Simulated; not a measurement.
**Cd: scans of the energy surface**

Aim: for Cd, disturb the structure and relax it again.

Computed with an electronic-structure code (DFT PBE, scalar-relativistic, plane waves, PAW, unless a step's input says otherwise).

3 further runs of the same task are left out: 3 set aside as unsound or not needed.

### Step 1. The system as given

The structure is trigonal, space group R-3m (No. 166). The conventional cell has a = 3.325 Å, b = 3.325 Å, c = 7.226 Å, α = 90.00°, β = 90.00°, γ = 120.00°. Cd (site symmetry -3m) is surrounded by 12 Cd at 3.08 to 3.32 Å.

As a file:

```
CELL_PARAMETERS angstrom
0.00000 -3.83911 -2.40880
-3.32477 1.91956 -2.40880
3.32477 1.91956 -2.40880
ATOMIC_POSITIONS crystal
Cd 0.50000 0.50000 0.00000
Cd 0.50000 0.00000 0.50000
Cd 0.00000 0.50000 0.50000
Cd 0.00000 0.00000 0.00000
```

It goes back to an entry of the Materials Project, which need not be the stable form.

It is built from the cell relaxed beforehand with the same method (23.06 Å³/atom).

### Step 2. Zero of the scan

input.yaml

```yaml
crystal:
  lattice:
    - [0.0, -3.8391148485, -2.4088012836]
    - [-3.3247709869, 1.9195574243, -2.4088012836]
    - [3.3247709869, 1.9195574243, -2.4088012836]
  atoms:
    - { symbol: Cd, position: [0.5, 0.5, 0.0] }
    - { symbol: Cd, position: [0.5, 0.0, 0.5] }
    - { symbol: Cd, position: [0.0, 0.5, 0.5] }
    - { symbol: Cd, position: [0.0, 0.0, 0.0] }
basis:
  ecutwfc: 420
kpoints:
  mp_grid: { grid: [6, 6, 6] }
hamiltonian:
  xc: pbe
scf:
  occupations: { method: gaussian, width: 0.15 }
output:
  forces: true
  stress: true
  eigenvalues: true
  write_density: true
  write_potential: true
  elf: true
  volumetric_format: npy
```

Command:

```
$ dft run input.yaml --threads 1 --pin off --max-ram 2560MiB --backend cpu --events-out ev --progress --plain --runs-dir out
```

What it wrote, cut to the lines that bear on the results:

```text
Warning: RAYON_NUM_THREADS=1 ignored (pool sized by the plan → 1); use --threads N
[...]
Pseudopotentials: kind: paw
Pseudopotential: Cd, paw, valence charge 20, recommended cutoff 420 eV (normal), Cd.paw
Functional definition: PBE
[...]
Crystal: 4 atoms, lattice volume = 92.239 Å³
Basis set: ecut = 420 eV, 1821 PW (Γ), exchange–correlation on 64×64×64 points (8 copies of the dense FFT grid, shifted against one another)
Bands: 48, of which v1, the nominal top of the filled ones, is band 40 counted from 1 (39 counted from 0)
Symmetry: 48 space group operations
Space group: R-3m (ITA 166), of the structure as read, at distance tolerance 4.5e-5 Å
k-points: 32 of 216
[...]
SCF converged after 6 iterations
Free energy (F): -33017.811501 eV
[...]
E sigma→0 (E₀):  -33017.805728 eV
Entropy (-TS):   -0.011547 eV (-2.887 meV/atom)
Fermi energy:    13.436501 eV
[...]
--- Forces (eV/Å), atoms counted from 1 ---
  atom   1  Cd     0.00000000     0.00000000     0.00000000
  atom   2  Cd     0.00000000     0.00000000    -0.00000000
  atom   3  Cd     0.00000000     0.00000000     0.00000000
  atom   4  Cd     0.00000000     0.00000000    -0.00000000
[...]
--- Stress (GPa, compression-positive) ---
       -0.119188       0.000000       0.000000
       -0.000000      -0.119188       0.000000
        0.000000       0.000000      -0.493882
  P = ⅓ Tr σ = -0.2441 GPa (-2.441 kbar)
--- Band table (eV; the first three rows and the last of 32) ---
[...]
```

Run time: 14 s. Hardware: 1 thread of Arm Neoverse N1, shared host; peak memory 0.38 GiB.

Density in a lattice plane of the grid's cell (edges 4.53 and 4.53 Å, at 0.000 of the third edge), which holds Cd.

Ten even steps from '0' (0.06 e/Å³) to '9' (26.58 e/Å³):
```
764100000000000000000247
432000000000000000000123
110000000000000000000011
000000000000000000000000
000000000000000000000000
000000000000000000000000
000000000001110000000000
000000000123432100000000
000000000246764200000000
000000000258985200000000
000000000246764200000000
000000000123432100000000
000000000001110000000000
000000000000000000000000
000000000000000000000000
000000000000000000000000
111000000000000000000001
432100000000000000000023
774200000000000000000146
985200000000000000000258
```
Columns run along the first of these edges and rows up along the second, over one cell in 24 and 20 even steps from the bottom left corner. Atoms in the plane (fractional): Cd at (0.50, 0.50), Cd at (0.00, 0.00).

ELF in the same plane.

Values, 12 rows by 12 columns:
```
0.70 0.54 0.33 0.19 0.17 0.15 0.14 0.18 0.20 0.20 0.36 0.57
0.41 0.33 0.20 0.18 0.17 0.17 0.18 0.20 0.22 0.20 0.23 0.36
0.20 0.19 0.18 0.18 0.18 0.18 0.20 0.20 0.20 0.22 0.20 0.20
0.18 0.17 0.17 0.18 0.21 0.33 0.40 0.36 0.24 0.20 0.22 0.20
0.14 0.15 0.17 0.18 0.33 0.54 0.69 0.57 0.36 0.20 0.20 0.18
0.12 0.14 0.18 0.20 0.40 0.69 0.89 0.69 0.40 0.20 0.18 0.14
0.14 0.18 0.20 0.20 0.36 0.57 0.69 0.54 0.33 0.18 0.17 0.15
0.18 0.20 0.22 0.20 0.24 0.36 0.40 0.33 0.21 0.18 0.17 0.17
0.20 0.20 0.20 0.22 0.20 0.20 0.20 0.18 0.18 0.18 0.18 0.19
0.41 0.36 0.23 0.20 0.22 0.20 0.18 0.17 0.17 0.18 0.20 0.33
0.70 0.57 0.36 0.20 0.20 0.18 0.14 0.15 0.17 0.19 0.33 0.54
0.92 0.70 0.41 0.20 0.18 0.14 0.12 0.14 0.18 0.20 0.41 0.70
```
Columns run along the first of these edges and rows up along the second, over one cell in 12 and 12 even steps from the bottom left corner. Atoms in the plane (fractional): Cd at (0.50, 0.50), Cd at (0.00, 0.00).

Both are smooth fields of the valence electrons: close to the nuclei they are not physical.

The cell is repeated 4 times, 4 atoms in all. The reference gives a free energy of -33017.8115 eV, pressure -0.24 GPa, largest force 0.000 eV/Å and gap on the mesh none (metal).

### Step 3. The disturbance

All atoms moved at random, sigma 0.05 Å a component. Displacements in the unstrained cell, with the mean shift removed:

```
atom  ux (Å)  uy (Å)  uz (Å)
 Cd1   0.023   0.012   0.018
 Cd2  -0.008   0.009  -0.002
 Cd3  -0.035  -0.089   0.017
 Cd4   0.020   0.068  -0.033
```

### Step 4. The disturbed cell, one point

input.yaml

```yaml
crystal:
  lattice:
    - [0.0, -3.8391148485, -2.4088012836]
    - [-3.3247709869, 1.9195574243, -2.4088012836]
    - [3.3247709869, 1.9195574243, -2.4088012836]
  atoms:
    - { symbol: Cd, position: [0.4953594746, 0.4950807555, 0.0021112138] }
    - { symbol: Cd, position: [0.4987106282, 0.0021832258, 0.4999132735] }
    - { symbol: Cd, position: [0.0131532887, 0.4952248637, 0.4845804372] }
    - { symbol: Cd, position: [-0.0072233916, 0.007511155, 0.0133950755] }
basis:
  ecutwfc: 420
kpoints:
  mp_grid: { grid: [6, 6, 6] }
hamiltonian:
  xc: pbe
scf:
  occupations: { method: gaussian, width: 0.15 }
output:
  forces: true
  stress: true
  eigenvalues: true
```

Command:

```
$ dft run input.yaml --threads 1 --pin off --max-ram 2560MiB --backend cpu --events-out ev --progress --plain --runs-dir out
```

What it wrote, cut to the lines that bear on the results:

```text
Warning: RAYON_NUM_THREADS=1 ignored (pool sized by the plan → 1); use --threads N
[...]
Pseudopotentials: kind: paw
Pseudopotential: Cd, paw, valence charge 20, recommended cutoff 420 eV (normal), Cd.paw
Functional definition: PBE
[...]
Crystal: 4 atoms, lattice volume = 92.239 Å³
Basis set: ecut = 420 eV, 1821 PW (Γ), exchange–correlation on 64×64×64 points (8 copies of the dense FFT grid, shifted against one another)
[...]
--- Forces (eV/Å), atoms counted from 1 ---
  atom   1  Cd    -0.11463383    -0.04295697    -0.04561646
  atom   2  Cd     0.08375156    -0.04577190    -0.07310007
  atom   3  Cd     0.05421290     0.23817037    -0.18139573
  atom   4  Cd    -0.02333049    -0.14944160     0.30011232
[...]
--- Stress (GPa, compression-positive) ---
       -0.060792       0.006906       0.035073
        0.006906       0.134380      -0.144202
        0.035073      -0.144202      -0.235154
  P = ⅓ Tr σ = -0.0539 GPa (-0.539 kbar)
--- Band table (eV; the first three rows and the last of 112) ---
[...]
```

It took 59 s on 1 thread of Arm Neoverse N1, shared host; peak memory 0.53 GiB.

### Step 5. Changing settings: occupations.method methfessel_paxton, occupations.width 0.025

input.yaml: that of step 4 with these lines changed.

```diff
@@ -17,6 +17,6 @@
 scf:
-  occupations: { method: gaussian, width: 0.15 }
+  occupations: { method: methfessel_paxton, width: 0.025 }
 output:
   forces: true
+  eigenvalues: true
   stress: true
-  eigenvalues: true
```

Command:

```
$ dft run input.yaml --threads 1 --pin off --max-ram 2560MiB --backend cpu --events-out ev --progress --plain --runs-dir out
```

What it wrote, cut to the lines that bear on the results:

```text
Warning: RAYON_NUM_THREADS=1 ignored (pool sized by the plan → 1); use --threads N
[...]
Pseudopotentials: kind: paw
Pseudopotential: Cd, paw, valence charge 20, recommended cutoff 420 eV (normal), Cd.paw
Functional definition: PBE
[...]
Crystal: 4 atoms, lattice volume = 92.239 Å³
Basis set: ecut = 420 eV, 1821 PW (Γ), exchange–correlation on 64×64×64 points (8 copies of the dense FFT grid, shifted against one another)
[...]
--- Forces (eV/Å), atoms counted from 1 ---
  atom   1  Cd    -0.11664627    -0.04365080    -0.04596413
  atom   2  Cd     0.08550080    -0.04642143    -0.07389716
  atom   3  Cd     0.05489485     0.24162495    -0.18291210
  atom   4  Cd    -0.02374988    -0.15155298     0.30277363
[...]
--- Stress (GPa, compression-positive) ---
       -0.138936      -0.012089       0.076216
       -0.012089       0.061906      -0.130285
        0.076216      -0.130286      -0.099270
  P = ⅓ Tr σ = -0.0588 GPa (-0.588 kbar)
--- Band table (eV; the first three rows and the last of 112) ---
[...]
```

It took 56 s on 1 thread of Arm Neoverse N1, shared host; peak memory 0.52 GiB.

```
    run     ending        energy change  pressure (GPa)  gap (eV)  force (eV/Å)  cycles  time
 step 4  converged                    0            -0.1      0.00          0.34       6  59 s
variant  converged  -0.1 meV/atom (σ→0)            -0.1      0.00          0.34       5  56 s
```

Changing the smearing hardly moves the energy: -0.1 meV/atom. Cost: 5 SCF cycles against 6.

[end of part 1 of 3]
